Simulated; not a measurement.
**ZrHOF3: single points with varied inputs**

Aim: run ZrHOF3 under a spread of inputs, and see what each costs and gives.

Method: the settings change from run to run; program: unnamed code, Gaussian basis.

## 1. The molecule

An earlier PBE0-D4/def2-TZVP relaxation fixed the geometry. Zr takes a core potential in def2 sets; no spin-orbit term is included.

SMILES `[OH][Zr]([F])([F])[F]`, 6 atoms, charge 0, spin multiplicity 1.

Atoms are counted from 1 here; the program's logs count them from 0.

Bond lengths: O1–Zr2 1.899 Å, O1–H6 0.953 Å, Zr2–F3 1.903 Å, Zr2–F4 1.904 Å, Zr2–F5 1.903 Å. Angles: Zr2–O1–H6 178.8°, O1–Zr2–F3 109.8°, O1–Zr2–F4 109.8°, O1–Zr2–F5 109.8°, F3–Zr2–F4 109.1°, F3–Zr2–F5 109.1°, F4–Zr2–F5 109.2°.

## 2. BHLYP/def2-mTZVP

Set apart from the defaults: D4 dispersion.

in.yaml reads:

```yaml
crystal:
  periodic: [false, false, false]
  atoms:
    - {symbol: O, position_ang: [-0.994824, 0.578005, 0.825210]}
    - {symbol: Zr, position_ang: [0.333148, -0.203320, -0.284605]}
    - {symbol: F, position_ang: [1.519362, -1.254284, 0.769629]}
    - {symbol: F, position_ang: [-0.491666, -1.315101, -1.591134]}
    - {symbol: F, position_ang: [1.324982, 1.163273, -1.163220]}
    - {symbol: H, position_ang: [-1.649002, 0.967427, 1.398020]}
basis:
  gaussian: {orbitals: def2-mTZVP}
hamiltonian: {xc: {name: BHLYP}, dispersion: d4}
```

On the command line:

```sh
> dft run in.yaml --threads 4 --pin off --events-out ev --progress --plain --max-ram 10444MiB
```

The log of the run:

```text
Functional definition: BHLYP
  name "BHLYP"
  cite "Becke, J. Chem. Phys. 98, 1372 (1993) doi:10.1063/1.464304"
  cite "Becke, Phys. Rev. A 38, 3098 (1988) doi:10.1103/PhysRevA.38.3098"
  cite "Lee, Yang & Parr, Phys. Rev. B 37, 785 (1988) doi:10.1103/PhysRevB.37.785"
  parameter a = 0.5
  exchange = (1 - a)*b88_x + a*exact_x
  correlation = lyp_c
1065 factors; their error is unknown
mean field evaluation 1: about -11489.8233 eV, gradient 8.3e1 eV
mean field evaluation 2: about -11471.3541 eV, gradient 1.4e2 eV
mean field evaluation 4: about -11500.2745 eV, gradient 2.9e0 eV
mean field evaluation 8: about -11500.2890 eV, gradient 2.0e-2 eV
mean field evaluation 16: about -11500.4096 eV, gradient 1.5e-5 eV
mean field -11500.40955623 eV, -422.6322559339 hartree, gradient 1.5e-5 eV, S^2 0.000000; 0 other end points of the search recorded, 0 dependent functions left out
reference -11500.40973539 eV, -422.6322625179 hartree; 24, 24 occupied and 93, 93 virtual orbitals, 1065 factors
Total energy: -11500.55099708 eV, -422.6374537892 hartree
```

Run time: 1.2 s. Hardware: 4 threads of Arm Neoverse V1, shared host.

## 3. BCCD(T)/def2-SVPD

Options: the search for lower states set to full.

in.yaml, as its differences from that of step 2:

```diff
@@ -10,3 +10,5 @@
 basis:
-  gaussian: {orbitals: def2-mTZVP}
-hamiltonian: {xc: {name: BHLYP}, dispersion: d4}
+  gaussian: {orbitals: def2-SVPD}
+hamiltonian: {xc: {name: HF}}
+correlation: {method: bccd_t}
+scf: {lower_state_search: full}
```

The command is unchanged.

The log of the run, cut to the lines that bear on the results:

```text
Functional definition: HF
  name "HF"
  cite "Fock, Z. Phys. 61, 126 (1930) doi:10.1007/BF01340294"
  parent pbe
[...]
1282 factors; integrals over basis functions are off by at most 8.3e-4 eV
[...]
mean field -11438.06163268 eV, -420.3410120044 hartree, gradient 1.2e-6 eV, S^2 0.000000; 3 other end points of the search recorded, 0 dependent functions left out
4 core orbitals not correlated: weight in the atoms' cores, before any rotation towards them, 1.000 or more for the frozen orbitals, at most 0.000 for the correlated occupied ones
reference -11438.06163268 eV, -420.3410120044 hartree; 20, 20 occupied and 110, 110 virtual orbitals, 1282 factors
second order -28.90306695 eV of doubles, -0.00000000 eV of singles
cycle   1  -27.66297244 eV  change     1.2e0 eV  update   1.8e-1
[...]
cycle  10  -28.68046944 eV  change   -4.1e-5 eV  update   1.1e-5
perturbative correction -1.01419558 eV, -0.0372710001 hartree
Total energy: -11467.75629770 eV, -421.4322708161 hartree
```

Run time: 32 s. Hardware: 4 threads of Arm Neoverse V1, shared host; peak memory 1.4 GiB.

## 4. B3LYP/STO-3G

Set apart from the defaults: charge -1, multiplicity 2, restricted open-shell orbitals, D3(BJ) dispersion, relativity set to scalar.

in.yaml, as its differences from that of step 3:

```diff
@@ -10,5 +10,6 @@
 basis:
-  gaussian: {orbitals: def2-SVPD}
-hamiltonian: {xc: {name: HF}}
-correlation: {method: bccd_t}
-scf: {lower_state_search: full}
+  gaussian: {orbitals: STO-3G}
+total_charge: -1
+magnetization: {spin_polarized: false, initial_magnetization: 1}
+hamiltonian: {xc: {name: B3LYP}, dispersion: d3bj, pseudopotentials: {relativity: scalar}}
+output: {forces: true}
```

Same command.

The log of the run, cut to the lines that bear on the results:

```text
Functional definition: B3LYP
  name "B3LYP"
  cite "Stephens, Devlin, Chabalowski & Frisch, J. Phys. Chem. 98, 11623 (1994) doi:10.1021/j100096a001"
  cite "Becke, Phys. Rev. A 38, 3098 (1988) doi:10.1103/PhysRevA.38.3098"
  cite "Lee, Yang & Parr, Phys. Rev. B 37, 785 (1988) doi:10.1103/PhysRevB.37.785"
  cite "Vosko, Wilk & Nusair, Can. J. Phys. 58, 1200 (1980) doi:10.1139/p80-159"
[...]
635 factors; integrals over basis functions are off by at most 6.6e-5 eV
[...]
mean field -106602.58953737 eV, -3917.5729076679 hartree, gradient 8.9e-7 eV, S^2 0.750000; 10 other end points of the search recorded, 0 dependent functions left out
[...]
reference -106602.58970376 eV, -3917.5729137828 hartree; 39, 38 occupied and 9, 10 virtual orbitals, 635 factors
Total energy: -106602.75156304 eV, -3917.5788620013 hartree
Relativity: scalar
Atom 0 at    -0.994824     0.578005     0.825210 Å, force     1.420969    -0.707560    -2.075870 eV/Å
Atom 1 at     0.333148    -0.203320    -0.284605 Å, force     0.310277    -0.222225    -0.216927 eV/Å
Atom 2 at     1.519362    -1.254284     0.769629 Å, force     1.202097    -1.193355     1.618465 eV/Å
Atom 3 at    -0.491666    -1.315101    -1.591134 Å, force    -0.866131    -0.780319    -1.338456 eV/Å
Atom 4 at     1.324982     1.163273    -1.163220 Å, force     0.642853     1.379622    -0.988501 eV/Å
Atom 5 at    -1.649002     0.967427     1.398020 Å, force    -2.710065     1.523838     3.001288 eV/Å
Dipole moment:    -0.219141     0.136775     0.137017 e Å
```

It took 7 s on 4 threads of Arm Neoverse V1, shared host.

Largest force 4.321 eV/Å.

## 5. BLYP/def2-SVP

Options: charge +1, multiplicity 2, coordinates scaled by 1.05.

in.yaml reads:

```yaml
crystal:
  periodic: [false, false, false]
  atoms:
    - {symbol: O, position_ang: [-1.044565, 0.606905, 0.866470]}
    - {symbol: Zr, position_ang: [0.349805, -0.213486, -0.298835]}
    - {symbol: F, position_ang: [1.595330, -1.316998, 0.808110]}
    - {symbol: F, position_ang: [-0.516249, -1.380856, -1.670691]}
    - {symbol: F, position_ang: [1.391231, 1.221437, -1.221381]}
    - {symbol: H, position_ang: [-1.731452, 1.015798, 1.467921]}
basis:
  gaussian: {orbitals: def2-SVP}
total_charge: 1
magnetization: {spin_polarized: true, initial_magnetization: 1}
hamiltonian: {xc: {name: BLYP}}
output: {forces: true}
```

The command is unchanged.

The log of the run, cut to the lines that bear on the results:

```text
Functional definition: BLYP
  name "BLYP"
  cite "Becke, Phys. Rev. A 38, 3098 (1988) doi:10.1103/PhysRevA.38.3098"
  cite "Lee, Yang & Parr, Phys. Rev. B 37, 785 (1988) doi:10.1103/PhysRevB.37.785"
[...]
923 factors; their error is unknown
[...]
mean field -11481.79657885 eV, -421.9482416316 hartree, gradient 2.4e-6 eV, S^2 0.755558; 20 other end points of the search recorded, 0 dependent functions left out
[...]
reference -11481.79699901 eV, -421.9482570720 hartree; 24, 23 occupied and 68, 69 virtual orbitals, 923 factors
Total energy: -11481.79699901 eV, -421.9482570720 hartree
Atom 0 at    -1.044565     0.606905     0.866470 Å, force    -0.714296     0.436754     0.533308 eV/Å
Atom 1 at     0.349805    -0.213486    -0.298835 Å, force     1.903311    -1.075140    -1.819031 eV/Å
Atom 2 at     1.595330    -1.316998     0.808110 Å, force    -1.145339     0.985762    -0.843888 eV/Å
Atom 3 at    -0.516249    -1.380856    -1.670691 Å, force     0.752463     1.179885     1.376321 eV/Å
Atom 4 at     1.391231     1.221437    -1.221381 Å, force    -1.091585    -1.338348     0.945026 eV/Å
Atom 5 at    -1.731452     1.015798     1.467921 Å, force     0.295445    -0.188913    -0.191736 eV/Å
Dipole moment:    -0.770586     0.447571     0.695524 e Å
```

It took 23 s on 4 threads of Arm Neoverse V1, shared host.

Largest force 2.844 eV/Å, ⟨S²⟩ 0.756.

## 6. BLYP/def2-SVP

Set apart from the defaults: atoms shaken by 0.03 Å, D4 dispersion, high accuracy.

in.yaml reads:

```yaml
crystal:
  periodic: [false, false, false]
  atoms:
    - {symbol: O, position_ang: [-0.992277, 0.513081, 0.829483]}
    - {symbol: Zr, position_ang: [0.270731, -0.195481, -0.256589]}
    - {symbol: F, position_ang: [1.507081, -1.227319, 0.779537]}
    - {symbol: F, position_ang: [-0.517596, -1.299979, -1.545012]}
    - {symbol: F, position_ang: [1.323046, 1.193932, -1.121462]}
    - {symbol: H, position_ang: [-1.665238, 0.969567, 1.456027]}
basis:
  gaussian: {orbitals: def2-SVP}
hamiltonian: {xc: {name: BLYP}, dispersion: d4}
accuracy: high
output: {forces: true}
```

Launched as before.

The log of the run, cut to the lines that bear on the results:

```text
Functional definition: BLYP
  name "BLYP"
  cite "Becke, Phys. Rev. A 38, 3098 (1988) doi:10.1103/PhysRevA.38.3098"
  cite "Lee, Yang & Parr, Phys. Rev. B 37, 785 (1988) doi:10.1103/PhysRevB.37.785"
[...]
1911 factors; integrals over basis functions are off by at most 3.1e-9 eV
[...]
mean field -11493.41356116 eV, -422.3751578570 hartree, gradient 5.5e-8 eV, S^2 0.000000; 0 other end points of the search recorded, 0 dependent functions left out
[...]
reference -11493.41361350 eV, -422.3751597805 hartree; 24, 24 occupied and 68, 68 virtual orbitals, 1911 factors
Total energy: -11493.63653527 eV, -422.3833520044 hartree
Atom 0 at    -0.992277     0.513081     0.829483 Å, force    -4.448959     2.720294     3.902852 eV/Å
Atom 1 at     0.270731    -0.195481    -0.256589 Å, force     3.765201    -0.233229    -1.656315 eV/Å
Atom 2 at     1.507081    -1.227319     0.779537 Å, force     0.231356    -0.305648     0.327637 eV/Å
Atom 3 at    -0.517596    -1.299979    -1.545012 Å, force    -0.840715    -1.036612    -1.217357 eV/Å
Atom 4 at     1.323046     1.193932    -1.121462 Å, force    -0.225981    -0.075807     0.075604 eV/Å
Atom 5 at    -1.665238     0.969567     1.456027 Å, force     1.519097    -1.068998    -1.432420 eV/Å
Dipole moment:    -0.567505     0.260616     0.400212 e Å
```

Wall time 2.9 s (4 threads of Arm Neoverse V1, shared host).

Largest force 6.513 eV/Å, dipole 3.56 D.

## 7. B97M-V/cc-pVTZ-DK

Options: the search for lower states set to light.

in.yaml reads:

```yaml
crystal:
  periodic: [false, false, false]
  atoms:
    - {symbol: O, position_ang: [-0.994824, 0.578005, 0.825210]}
    - {symbol: Zr, position_ang: [0.333148, -0.203320, -0.284605]}
    - {symbol: F, position_ang: [1.519362, -1.254284, 0.769629]}
    - {symbol: F, position_ang: [-0.491666, -1.315101, -1.591134]}
    - {symbol: F, position_ang: [1.324982, 1.163273, -1.163220]}
    - {symbol: H, position_ang: [-1.649002, 0.967427, 1.398020]}
basis:
  gaussian: {orbitals: cc-pVTZ-DK}
hamiltonian: {xc: {name: B97M-V}}
scf: {lower_state_search: light}
output: {forces: true}
```

The command is unchanged.

The log of the run, cut to the lines that bear on the results:

```text
Functional definition: B97M-V
  name "B97M-V"
  cite "Mardirossian & Head-Gordon, J. Chem. Phys. 142, 074111 (2015) doi:10.1063/1.4907719"
  cite "Becke, J. Chem. Phys. 107, 8554 (1997) doi:10.1063/1.475007"
  cite "Vydrov & Van Voorhis, J. Chem. Phys. 133, 244103 (2010) doi:10.1063/1.3521275"
  # Of w^i u^j: cxij and so on, Table III.
[...]
  gx(w, u) = cx00 + cx01*u + cx02*u^2 + (cx10 + cx11*u)*w
  gss(w, u) = css00 + css02*u^2 + css10*w + (css32*w^3 + css42*w^4)*u^2
  gos(w, u) = cos00 + cos01*u + cos03*u^3 + cos10*w + cos32*w^3*u^2
[...]
      + integral(e_c_pw_mod_opposite_spin*gos(b97_w_opposite, b97_u_opposite)) + vv10(b, c)
1205 factors; their error is unknown
[...]
mean field -108127.69307480 eV, -3973.6194289161 hartree, gradient 1.4e-5 eV, S^2 0.000000; 0 other end points of the search recorded, 0 dependent functions left out
[...]
reference -108127.69319870 eV, -3973.6194334695 hartree; 38, 38 occupied and 173, 173 virtual orbitals, 1205 factors
Total energy: -108127.69319870 eV, -3973.6194334695 hartree
Relativity: scalar
Atom 0 at    -0.994824     0.578005     0.825210 Å, force    -0.189656     0.112839     0.165717 eV/Å
Atom 1 at     0.333148    -0.203320    -0.284605 Å, force     0.057712    -0.033998    -0.048990 eV/Å
Atom 2 at     1.519362    -1.254284     0.769629 Å, force     0.016553    -0.015094     0.017040 eV/Å
Atom 3 at    -0.491666    -1.315101    -1.591134 Å, force    -0.014119    -0.015472    -0.017897 eV/Å
Atom 4 at     1.324982     1.163273    -1.163220 Å, force     0.013117     0.021389    -0.011715 eV/Å
Atom 5 at    -1.649002     0.967427     1.398020 Å, force     0.116394    -0.069664    -0.104154 eV/Å
Dipole moment:    -0.372074     0.220589     0.320713 e Å
```

It took 11 s on 4 threads of Arm Neoverse V1, shared host; peak memory 0.41 GiB.

Largest force 0.276 eV/Å, dipole 2.59 D.

## 8. RPBE/def2-TZVPD

Options: D3(BJ) dispersion, high accuracy.

in.yaml, as its differences from that of step 7:

```diff
@@ -10,5 +10,5 @@
 basis:
-  gaussian: {orbitals: cc-pVTZ-DK}
-hamiltonian: {xc: {name: B97M-V}}
-scf: {lower_state_search: light}
+  gaussian: {orbitals: def2-TZVPD}
+hamiltonian: {xc: {name: RPBE}, dispersion: d3bj}
+accuracy: high
 output: {forces: true}
```

Same command.

The log of the run, cut to the lines that bear on the results:

```text
Functional definition: RPBE
  name "RPBE"
  cite "Hammer, Hansen & Nørskov, Phys. Rev. B 59, 7413 (1999) doi:10.1103/PhysRevB.59.7413"
  cite "Perdew, Burke & Ernzerhof, Phys. Rev. Lett. 77, 3865 (1996) doi:10.1103/PhysRevLett.77.3865"
[...]
3349 factors; integrals over basis functions are off by at most 3.4e-8 eV
[...]
mean field -11508.08211843 eV, -422.9142173942 hartree, gradient 2.4e-8 eV, S^2 0.000000; 0 other end points of the search recorded, 0 dependent functions left out
[...]
reference -11508.08212365 eV, -422.9142175859 hartree; 24, 24 occupied and 185, 185 virtual orbitals, 3349 factors
Total energy: -11508.78082501 eV, -422.9398943873 hartree
Atom 0 at    -0.994824     0.578005     0.825210 Å, force    -0.105213     0.059599     0.074661 eV/Å
Atom 1 at     0.333148    -0.203320    -0.284605 Å, force    -0.050793     0.030128     0.043662 eV/Å
Atom 2 at     1.519362    -1.254284     0.769629 Å, force     0.448006    -0.397579     0.401156 eV/Å
Atom 3 at    -0.491666    -1.315101    -1.591134 Å, force    -0.315188    -0.420043    -0.493548 eV/Å
Atom 4 at     1.324982     1.163273    -1.163220 Å, force     0.373731     0.519444    -0.331561 eV/Å
Atom 5 at    -1.649002     0.967427     1.398020 Å, force    -0.350543     0.208451     0.305628 eV/Å
Dipole moment:    -0.361620     0.214344     0.311436 e Å
```

Wall time 10 s (4 threads of Arm Neoverse V1, shared host); peak memory 0.97 GiB.

Largest force 0.721 eV/Å, dipole 2.51 D.

## 9. rPW86-PBE/cc-pVTZ-DK

Set apart from the defaults: rVV10 dispersion.

in.yaml, as its differences from that of step 8:

```diff
@@ -10,5 +10,4 @@
 basis:
-  gaussian: {orbitals: def2-TZVPD}
-hamiltonian: {xc: {name: RPBE}, dispersion: d3bj}
-accuracy: high
+  gaussian: {orbitals: cc-pVTZ-DK}
+hamiltonian: {xc: {name: rPW86-PBE}, dispersion: rvv10}
 output: {forces: true}
```

Launched as before.

The log of the run, cut to the lines that bear on the results:

```text
Functional definition: rPW86-PBE+rVV10
  name "rPW86-PBE+rVV10"
  cite "Murray, Lee & Langreth, J. Chem. Theory Comput. 5, 2754 (2009) doi:10.1021/ct900365q"
  cite "Perdew, Burke & Ernzerhof, Phys. Rev. Lett. 77, 3865 (1996) doi:10.1103/PhysRevLett.77.3865"
  cite "Vydrov & Van Voorhis, J. Chem. Phys. 133, 244103 (2010) doi:10.1063/1.3521275"
  cite "Sabatini, Gorni & de Gironcoli, Phys. Rev. B 87, 041108(R) (2013) doi:10.1103/PhysRevB.87.041108"
  parent "pbe"
[...]
1205 factors; their error is unknown
[...]
mean field -108191.94711492 eV, -3975.9807213378 hartree, gradient 6.9e-5 eV, S^2 0.000000; 0 other end points of the search recorded, 0 dependent functions left out
[...]
reference -108191.94728635 eV, -3975.9807276376 hartree; 38, 38 occupied and 173, 173 virtual orbitals, 1205 factors
Total energy: -108191.94728635 eV, -3975.9807276376 hartree
Relativity: scalar
Atom 0 at    -0.994824     0.578005     0.825210 Å, force    -0.218115     0.126807     0.173506 eV/Å
Atom 1 at     0.333148    -0.203320    -0.284605 Å, force     0.052799    -0.031276    -0.045701 eV/Å
Atom 2 at     1.519362    -1.254284     0.769629 Å, force     0.451797    -0.400357     0.401817 eV/Å
Atom 3 at    -0.491666    -1.315101    -1.591134 Å, force    -0.314744    -0.423078    -0.497077 eV/Å
Atom 4 at     1.324982     1.163273    -1.163220 Å, force     0.377298     0.520792    -0.334258 eV/Å
Atom 5 at    -1.649002     0.967427     1.398020 Å, force    -0.349036     0.207113     0.301712 eV/Å
Dipole moment:    -0.367823     0.218068     0.317040 e Å
```

Wall time 8.5 s (4 threads of Arm Neoverse V1, shared host).

Largest force 0.725 eV/Å, dipole 2.56 D.

## 10. All runs side by side

| level | charge | multiplicity | geometry | functions | energy (eV) | time |
| --- | --- | --- | --- | --- | --- | --- |
| BHLYP/def2-mTZVP | 0 | 1 | relaxed | 117 | -11500.551 | 1.2 s |
| BCCD(T)/def2-SVPD | 0 | 1 | relaxed | 134 | -11467.756 | 32 s |
| B3LYP/STO-3G | -1 | 2 | relaxed | 48 | -106602.752 | 7 s |
| BLYP/def2-SVP | 1 | 2 | scaled | 92 | -11481.797 | 23 s |
| BLYP/def2-SVP | 0 | 1 | shaken | 92 | -11493.637 | 2.9 s |
| B97M-V/cc-pVTZ-DK | 0 | 1 | relaxed | 211 | -108127.693 | 11 s |
| RPBE/def2-TZVPD | 0 | 1 | relaxed | 209 | -11508.781 | 10 s |
| rPW86-PBE/cc-pVTZ-DK | 0 | 1 | relaxed | 211 | -108191.947 | 8.5 s |

## 11. Outcome

| quantity | value |
| --- | --- |
| runs | 8 |
| quickest | BHLYP/def2-mTZVP, 1.2 s |
| slowest | BCCD(T)/def2-SVPD, 32 s |
| spread of total energies, same state and geometry | 96724.2 eV |
| dipole, same state and geometry | 2.51 to 2.59 D |

What this shows: BCCD(T)/def2-SVPD took 25 times as long as BHLYP/def2-mTZVP. Total energies of the same state differ by 96724 eV between levels (basis, cores and relativity included), so only differences within one level mean anything. Relativity, where set, shifts totals too. At the PBE0-D4/def2-TZVP geometry and in the same state, other levels leave forces up to 0.73 eV/Å (rPW86-PBE/cc-pVTZ-DK), against 6.5 eV/Å where the atoms were moved. The dipole changes by 3 % between the lowest and highest value.
